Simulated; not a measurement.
# TaN: a jump of W

How high is the barrier in TaN when W trades places with a neighbouring Ta vacancy? Supercell of 16 sites; relaxed ends, then a climbing-image band.

Method: DFT PBE, scalar-relativistic, plane waves, PAW.

3 further runs of the same task are left out: 3 set aside as unsound or not needed.

## Step 1: Starting point

The structure is hexagonal, space group P-6m2 (No. 187). Conventional cell: a = 2.950 Å, b = 2.950 Å, c = 2.898 Å, α = 90.00°, β = 90.00°, γ = 120.00°. Ta (site symmetry -6m2) has 6 N at 2.24 Å in its first shell of neighbours. N (site symmetry -6m2) has 6 Ta at 2.24 Å in its first shell of neighbours.

As a file:

```cif
data_structure
_symmetry_space_group_name_H-M 'P 1'
_symmetry_Int_Tables_number 1
_cell_length_a 2.9502
_cell_length_b 2.9502
_cell_length_c 2.8978
_cell_angle_alpha 90.000
_cell_angle_beta 90.000
_cell_angle_gamma 120.000
_cell_volume 21.84
loop_
_atom_site_label
_atom_site_type_symbol
_atom_site_fract_x
_atom_site_fract_y
_atom_site_fract_z
_atom_site_occupancy
Ta1 Ta 0.33333 0.66667 0.50000 1
N1 N 0.00000 0.00000 0.00000 1
```

It is the result of an earlier relaxation at this level (volume 10.92 Å³/atom; gap on the mesh: none (metal)).

## Step 2: The defect cell, relaxed

The supercell's rows are 0 0 2; -2 -2 0; 2 0 0 in vectors of the relaxed cell. Atom 1 is the W that will move.

input.yaml

```yaml
crystal:
  lattice:
    - [0.0, 0.0, 5.7955432027]
    - [-2.9501846797, -5.1098697569, 0.0]
    - [5.9003693593, 0.0, 0.0]
  atoms:
    - { symbol: W, position: [0.25, 0.1666666667, 0.8333333333] }
    - { symbol: Ta, position: [0.25, 0.1666666667, 0.3333333333] }
    - { symbol: Ta, position: [0.75, 0.1666666667, 0.3333333333] }
    - { symbol: Ta, position: [0.25, 0.6666666667, 0.8333333333] }
    - { symbol: Ta, position: [0.75, 0.6666666667, 0.8333333333] }
    - { symbol: Ta, position: [0.25, 0.6666666667, 0.3333333333] }
    - { symbol: Ta, position: [0.75, 0.6666666667, 0.3333333333] }
    - { symbol: "N", position: [0.0, 0.0, 0.5] }
    - { symbol: "N", position: [0.5, 0.0, 0.5] }
    - { symbol: "N", position: [0.0, 0.0, 0.0] }
    - { symbol: "N", position: [0.5, 0.0, 0.0] }
    - { symbol: "N", position: [0.0, 0.5, 0.5] }
    - { symbol: "N", position: [0.5, 0.5, 0.5] }
    - { symbol: "N", position: [0.0, 0.5, 0.0] }
    - { symbol: "N", position: [0.5, 0.5, 0.0] }
basis:
  ecutwfc: 420
  xc_grid: 2
kpoints:
  mp_grid: { grid: [4, 5, 5], shift: [0.5, 0.0, 0.0] }
hamiltonian:
  xc: pbe
scf:
  occupations: { method: gaussian, width: 0.1 }
output:
  forces: true
  stress: false
  eigenvalues: true
  write_density: true
  write_potential: true
  elf: true
  volumetric_format: npy
relax:
  adjacent_minimum: "off"
  f_tol: 0.02
  max_steps: 60
```

Launch:

```bash
$ dft run input.yaml --threads 4 --pin off --max-ram 10240MiB --backend cpu --events-out ev --progress --plain --runs-dir out
```

Log, cut to the lines that bear on the results:

```text
Warning: RAYON_NUM_THREADS=4 ignored (pool sized by the plan → 4); use --threads N
[...]
Pseudopotentials: kind: paw
Pseudopotential: W, paw, valence charge 14, recommended cutoff 420 eV (normal), W.paw
Pseudopotential: Ta, paw, valence charge 13, recommended cutoff 420 eV (normal), Ta.paw
Pseudopotential: N, paw, valence charge 5, recommended cutoff 420 eV (normal), N.paw
Functional definition: PBE
[...]
Crystal: 15 atoms, lattice volume = 174.736 Å³
Basis set: ecut = 420 eV, 3379 PW (Γ), exchange–correlation on 80×80×80 points (8 copies of the dense FFT grid, shifted against one another)
Bands: 81, of which v1, the nominal top of the filled ones, is band 66 counted from 1 (65 counted from 0)
Symmetry: 12 space group operations
[...]
relax step   1: F+E_penalty+E_count = -73062.90730812 eV  Δ(F+E_penalty+E_count) = +0.000e0 eV  max|allowed force component| = 1.802e0 eV/Å  Δτ_max = 0.0000 Å  (7 SCF iters, dr2 threshold 1.00e-5 eV, accepted)
[...]
relax step   3: F+E_penalty+E_count = -73063.43831705 eV  Δ(F+E_penalty+E_count) = -2.255e-1 eV  max|allowed force component| = 2.551e-1 eV/Å  Δτ_max = 0.0617 Å  (7 SCF iters, dr2 threshold 1.00e-4 eV, accepted)
[...]
relax step   4: F+E_penalty+E_count = -73063.44317967 eV  Δ(F+E_penalty+E_count) = -4.863e-3 eV  max|allowed force component| = 1.054e-1 eV/Å  Δτ_max = 0.0101 Å  (6 SCF iters, dr2 threshold 4.07e-6 eV, accepted)
[...]
SCF iter   6: F=-73063.444460 eV  HF=-73063.444461 eV  |F-HF|=1.41e-7  |Δ(HF+E_count)|=   1.02e-7  Δρ=8.29e-6  dr2=2.29e-7  ethr=5.26e-10  ⟨swp⟩=16.8  Hψ=6660  notcnv=0
```

## Step 3: The log goes on: W on a Ta site beside a Ta vacancy, charge +0, atoms relaxed

Output, continued:

```text
SCF 5 converged in 6 iterations: F = -73063.444460 eV  dr2 = 2.29e-7
relax step   5: F+E_penalty+E_count = -73063.44446048 eV  Δ(F+E_penalty+E_count) = -1.281e-3 eV  max|allowed force component| = 1.174e-2 eV/Å  Δτ_max = 0.0063 Å  (6 SCF iters, dr2 threshold 6.94e-7 eV, accepted)
iter 1 solved again at ethr=1.73e-10 eV; its pass at ethr=3.10e-3 eV (dr2=2.29e-7 eV) is discarded
SCF iter   1: F=—  HF=-73063.444417 eV  |F-HF|=—  |Δ(HF+E_count)|=         —  Δρ=8.35e-6  dr2=2.29e-7  ethr=1.73e-10  ⟨swp⟩=1.0  Hψ=1960  notcnv=0
preconditioner: auto → LDOS  [metal: Δε(μ)=0.005 eV  Ē_g=9.183 eV  σ=0.100 eV  W_gap=0.03  n_scr=58 (ndim 8)  ℏωp=24.5 eV  f_vac=0.015  D(μ)=11.88/eV (n_scr^D=144)  β→1.0]
SCF iter   2: F=—  HF=-73063.444461 eV  |F-HF|=—  |Δ(HF+E_count)|=   4.34e-5  Δρ=5.49e-6  dr2=1.28e-7  ethr=1.73e-10  ⟨swp⟩=2.0  Hψ=1271  notcnv=0
SCF iter   3: F=-73063.444461 eV  HF=-73063.444461 eV  |F-HF|=3.83e-8  |Δ(HF+E_count)|=   4.42e-9  Δρ=3.52e-6  dr2=5.20e-8  ethr=7.58e-11  ⟨swp⟩=9.4  Hψ=5354  notcnv=0
SCF 6 converged in 3 iterations: F = -73063.444461 eV  dr2 = 5.20e-8
relax step   6: F+E_penalty+E_count = -73063.44446059 eV  Δ(F+E_penalty+E_count) = -1.112e-7 eV  max|allowed force component| = 1.165e-2 eV/Å  Δτ_max = 0.0000 Å  (3 SCF iters, accepted)
SCF converged after 3 iterations
Free energy (F): -73063.444461 eV
Harris-Foulkes:  -73063.444461 eV  (|F-HF|=3.83e-8)
Internal energy: -73063.385085 eV  (E = F + TS)
E sigma→0 (E₀):  -73063.414773 eV
Entropy (-TS):   -0.059376 eV (-3.958 meV/atom)
Fermi energy:    17.293021 eV
--- Per-component energies (eV) ---
  E_band       = -677.010818
  E_kinetic    = 3683.003161
  E_local      = -5869.470638  (includes V_loc(G=0)·N_el)
  E_nonlocal   = 446.691390
  E_hartree    = 2046.195488
  E_xc         = -2058.595347
  E_vxc        = -2074.746009  (∫ρ·V_xc dr)
  E_paw        = -59958.734752  (= ΣΔE_a)
  E_vpaw       = -954.884367  (= ΣTr[D̂ρ^β])
  E_aug_tail   = 0.001528  (compensation charges beyond the density's cutoff)
  E_ewald      = -11352.475915
  E_smearing   = -0.059376  (= −TS)
  E_closure    = 0.000000  (closes the sum)
  Σ components = -73063.444461   (vs F -73063.444461, Δ=0.00e0)
--- Forces (eV/Å), atoms counted from 1 ---
  atom   1  W      0.00000000     0.00000000     0.00000000
  atom   2  Ta     0.00000000     0.00221345    -0.00000000
  atom   3  Ta    -0.00000000    -0.01164520     0.00000000
  atom   4  Ta     0.00191690    -0.00110672    -0.00000000
  atom   5  Ta    -0.01008504     0.00582260     0.00000000
  atom   6  Ta    -0.00191690    -0.00110672    -0.00000000
  atom   7  Ta     0.01008504     0.00582260     0.00000000
  atom   8  N     -0.00795959     0.00459547     0.00082177
  atom   9  N     -0.00795959     0.00459547    -0.00082177
  atom  10  N      0.00795959     0.00459547     0.00082177
  atom  11  N      0.00795959     0.00459547    -0.00082177
  atom  12  N      0.00000000     0.00000000    -0.00535532
  atom  13  N      0.00000000     0.00000000     0.00535532
  atom  14  N     -0.00000000    -0.00919095     0.00082177
  atom  15  N     -0.00000000    -0.00919095    -0.00082177
  max |Σ_I F_I| component: 2.03e-16 eV/Å
--- Band table (eV; the first three rows and the last of 10) ---
  k-point 0: bands = ["-57.3347", "-51.4587", "-51.4024", "-51.4024", "-50.8357", "-50.7807", "-50.7807", "-21.5903", "-21.5903", "-21.5316", "-18.4240", "-18.3076", "-18.2189", "-18.2189", "-18.1308", "-18.1308", "-17.8909", "-17.8043", "-17.6234", "-17.6234", "-17.5577", "-17.5577", "-17.3772", "-17.2596", "-17.2596", "-17.2021", "-17.0251", "-17.0251", "0.3756", "2.0392", "2.3569", "2.4937", "2.4937", "2.5544", "2.5544", "2.6902", "8.8815", "9.6818", "9.6818", "9.9132", "10.6793", "10.6793", "10.8261", "11.9155", "11.9155", "11.9349", "12.1154", "12.2976", "12.2976", "12.6337", "13.2304", "13.2304", "13.4154", "13.4154", "13.5534", "14.5651", "14.5651", "14.6774", "14.8056", "14.8056", "14.8198", "14.8198", "15.1023", "16.1326", "17.2269", "17.3556", "17.3556", "18.6033", "18.6033", "19.8766", "20.4197", "20.4197", "20.4275", "20.5120", "20.6285", "20.6285", "21.0952", "21.2947", "21.2947", "21.4153", "21.4153"]
  k-point 1: bands = ["-57.3347", "-51.4547", "-51.4064", "-51.4024", "-50.8314", "-50.7851", "-50.7807", "-21.5876", "-21.5827", "-21.5314", "-18.3684", "-18.2941", "-18.2075", "-18.1828", "-18.1450", "-18.1309", "-17.8344", "-17.8307", "-17.6345", "-17.6221", "-17.5875", "-17.5698", "-17.3683", "-17.2690", "-17.2596", "-17.2332", "-17.1044", "-17.0390", "0.5522", "2.0739", "2.2047", "2.4734", "2.5162", "2.5218", "2.5563", "2.6800", "9.1171", "9.8308", "9.9066", "10.0691", "10.7448", "10.7774", "10.9210", "11.3163", "11.4044", "12.1061", "12.3556", "12.6763", "12.7501", "12.8290", "12.9177", "13.2806", "13.3568", "13.4509", "13.6515", "14.0583", "14.0681", "14.4130", "14.4785", "14.7048", "14.9261", "15.2831", "15.5135", "16.1307", "16.7585", "17.2519", "17.2937", "18.2471", "18.6783", "19.9465", "20.0937", "20.3005", "20.5172", "20.5593", "20.6026", "20.7917", "20.9089", "20.9455", "20.9966", "21.3272", "21.4850"]
  k-point 2: bands = ["-57.3346", "-51.4462", "-51.4149", "-51.4024", "-50.8218", "-50.7949", "-50.7807", "-21.5831", "-21.5704", "-21.5311", "-18.2893", "-18.2640", "-18.1763", "-18.1312", "-18.1244", "-18.1005", "-17.9000", "-17.8105", "-17.7471", "-17.5882", "-17.5567", "-17.4987", "-17.3484", "-17.3174", "-17.2940", "-17.2896", "-17.2597", "-17.0570", "1.0015", "1.7237", "2.1382", "2.4441", "2.5447", "2.5506", "2.5620", "2.6487", "9.6738", "10.1160", "10.1867", "10.4439", "10.6192", "10.7716", "10.9810", "11.3005", "11.3715", "11.9767", "12.5162", "12.5962", "12.7034", "12.9375", "13.1693", "13.1724", "13.2777", "13.3964", "13.4483", "13.8520", "13.9460", "14.1771", "14.3249", "14.5332", "14.8137", "15.2961", "15.8719", "16.2043", "16.3591", "17.2722", "17.3150", "17.9285", "18.5896", "19.2361", "19.5144", "19.8271", "19.8637", "20.1199", "20.2523", "20.6082", "20.6808", "20.8528", "21.1599", "21.2227", "21.4149"]
  k-point 9: bands = ["-57.3346", "-51.4419", "-51.4182", "-51.4018", "-50.8174", "-50.8006", "-50.7813", "-21.5782", "-21.5702", "-21.5311", "-18.2229", "-18.1157", "-18.1037", "-18.0918", "-18.0521", "-17.9995", "-17.9081", "-17.8392", "-17.6869", "-17.6183", "-17.5490", "-17.5305", "-17.5013", "-17.4573", "-17.4067", "-17.3466", "-17.2986", "-17.1014", "1.6060", "1.8169", "2.0065", "2.1823", "2.3248", "2.4775", "2.5944", "2.7014", "10.3463", "10.6714", "10.6931", "10.9225", "11.0795", "11.1978", "11.3013", "11.4985", "11.6147", "11.8398", "11.9574", "12.0302", "12.1052", "12.3701", "12.5012", "12.6328", "12.9077", "13.0743", "13.2788", "13.6011", "13.6850", "13.8463", "13.9212", "14.5376", "15.4770", "15.6472", "15.8805", "16.1826", "16.9372", "17.4083", "17.5880", "17.8922", "18.6874", "18.9372", "19.2111", "19.5909", "19.8097", "20.1168", "20.3029", "20.4216", "20.6389", "20.7829", "20.9996", "21.2565", "21.3106"]
--- Relaxed structure (6 steps of the walk, 6 accepted, 0 SCFs on fresh bases) ---
  F+E_penalty+E_count = -73063.44446059 eV   max|allowed force component| = 1.165e-2 eV/Å
  atoms:
    - { symbol: W, position: [0.25, 0.1666666666666667, 0.8333333333333334] }
    - { symbol: Ta, position: [0.25, 0.16075463000282902, 0.33037731500141454] }
    - { symbol: Ta, position: [0.75, 0.1559591822800952, 0.3279795911400476] }
    - { symbol: Ta, position: [0.25, 0.6696226849985856, 0.8392453699971709] }
    - { symbol: Ta, position: [0.75, 0.6720204088599524, 0.8440408177199047] }
    - { symbol: Ta, position: [0.25, 0.6696226849985855, 0.3303773150014145] }
    - { symbol: Ta, position: [0.75, 0.6720204088599524, 0.32797959114004754] }
    - { symbol: N, position: [0.010775042729338043, -0.004736171322537665, 0.49052765735492465] }
    - { symbol: N, position: [0.4892249572706619, -0.004736171322537665, 0.49052765735492465] }
    - { symbol: N, position: [0.010775042729338042, -0.004736171322537665, 0.00473617132253769] }
    - { symbol: N, position: [0.4892249572706619, -0.004736171322537664, 0.00473617132253769] }
    - { symbol: N, position: [-0.008366178124849443, 0.5, 0.5] }
    - { symbol: N, position: [0.5083661781248495, 0.5, 0.5] }
    - { symbol: N, position: [0.010775042729338043, 0.5094723426450755, 0.0047361713225376745] }
    - { symbol: N, position: [0.4892249572706619, 0.5094723426450755, 0.0047361713225376745] }
```

It took 33 s on 4 threads of AMD EPYC 7R43 (Zen 3), shared host; peak memory 0.68 GiB.

Relaxation path:

| step | energy from step 1 (eV/cell) | largest force component (eV/Å) |
| --- | --- | --- |
| 1 | 0.0000 | 1.8018 |
| 2 | -0.3055 | 2.0394 |
| 3 | -0.5310 | 0.2551 |
| 4 | -0.5359 | 0.1054 |
| 5 | -0.5372 | 0.0117 |
| 6 | -0.5372 | 0.0116 |

Step 1 is the start. Step 6 solves the same geometry again.

The largest move, 0.08 Å, is shared by several atoms, N10 among them.

For the maps the cell is shifted so that the defect's site lies at its middle.

Density in a lattice plane of the grid's cell (edges 5.90 and 5.90 Å, at 0.491 of the third edge), which holds W and Ta.

Ten even steps from '0' (0.21 e/Å³) to '9' (5.11 e/Å³):
```
885200002688874100001588
741000002577631000001478
210000001233100000001233
000000000000000000000000
000000000000000000000000
000000000000000000000000
233310000000233210000001
787520000014788520000014
888510000159999610000147
677300001489798410000377
874100002699995100001588
631000002588741000001467
100000001233210000001222
000000000000000000000000
000000000000000000000000
000000000000000000000000
123210000000133210000000
677520000013676410000013
888520000157888510000147
678410001487687300000378
```
Columns run along the first of these edges and rows up along the second, over one cell in 24 and 20 even steps from the bottom left corner. Atoms in the plane (fractional): W at (0.50, 0.50), Ta at (0.49, 1.00), Ta at (0.00, 0.51), Ta at (0.00, 1.00).

ELF in the same plane.

Values, 12 rows by 12 columns:
```
0.64 0.54 0.40 0.40 0.56 0.67 0.66 0.51 0.42 0.41 0.51 0.69
0.32 0.40 0.72 0.40 0.31 0.47 0.27 0.43 0.77 0.43 0.26 0.47
0.28 0.40 0.40 0.29 0.14 0.13 0.30 0.52 0.53 0.32 0.13 0.14
0.32 0.56 0.31 0.14 0.16 0.15 0.32 0.51 0.31 0.15 0.16 0.14
0.64 0.67 0.47 0.13 0.15 0.45 0.66 0.69 0.45 0.16 0.13 0.46
0.01 0.66 0.27 0.30 0.32 0.66 0.01 0.66 0.32 0.30 0.27 0.66
0.68 0.51 0.43 0.52 0.51 0.69 0.66 0.52 0.53 0.43 0.51 0.71
0.28 0.42 0.77 0.53 0.31 0.45 0.32 0.53 0.77 0.42 0.27 0.44
0.26 0.41 0.43 0.32 0.15 0.16 0.30 0.43 0.42 0.28 0.14 0.14
0.28 0.51 0.26 0.13 0.16 0.13 0.27 0.51 0.27 0.14 0.15 0.13
0.68 0.69 0.47 0.14 0.14 0.46 0.66 0.71 0.44 0.14 0.13 0.44
0.01 0.64 0.32 0.28 0.32 0.64 0.01 0.68 0.28 0.26 0.28 0.68
```
Columns run along the first of these edges and rows up along the second, over one cell in 12 and 12 even steps from the bottom left corner. Atoms in the plane (fractional): W at (0.50, 0.50), Ta at (0.49, 1.00), Ta at (0.00, 0.51), Ta at (0.00, 1.00).

Both are smooth fields of the valence electrons: close to the nuclei they are not physical.

Maxima of ELF outside the ion cores: 0.85 beside N, off the lines to its neighbours, 0.7 Å from N; 0.85 on the N–W line, 0.7 Å from N; 0.84 in the shell around N, 0.7 Å from N.

## Step 4: Relaxing the second end

W now sits on the site that was empty.

Changes to input.yaml since step 2:

```diff
@@ -6,3 +6,3 @@
   atoms:
-    - { symbol: W, position: [0.25, 0.1666666667, 0.8333333333] }
+    - { symbol: W, position: [-0.25, 0.1666666667, 0.8333333333] }
     - { symbol: Ta, position: [0.25, 0.1666666667, 0.3333333333] }
```

Launch:

```bash
$ dft run input.yaml --threads 4 --pin off --max-ram 10240MiB --backend cpu --events-out ev --progress --plain --runs-dir out
```

Log, cut to the lines that bear on the results:

```text
Warning: RAYON_NUM_THREADS=4 ignored (pool sized by the plan → 4); use --threads N
[...]
[... 5 set-up lines as earlier in the session ...]
[...]
Crystal: 15 atoms, lattice volume = 174.736 Å³
[...]
relax step   4: F+E_penalty+E_count = -73063.44317965 eV  Δ(F+E_penalty+E_count) = -4.863e-3 eV  max|allowed force component| = 1.054e-1 eV/Å  Δτ_max = 0.0101 Å  (6 SCF iters, dr2 threshold 4.07e-6 eV, accepted)
[...]
relax step   5: F+E_penalty+E_count = -73063.44446048 eV  Δ(F+E_penalty+E_count) = -1.281e-3 eV  max|allowed force component| = 1.173e-2 eV/Å  Δτ_max = 0.0063 Å  (6 SCF iters, dr2 threshold 6.94e-7 eV, accepted)
[...]
SCF iter   1: F=—  HF=-73063.444417 eV  |F-HF|=—  |Δ(HF+E_count)|=         —  Δρ=8.35e-6  dr2=2.30e-7  ethr=1.74e-10  ⟨swp⟩=1.0  Hψ=1960  notcnv=0
```

(Continued in part 2 of 3.)
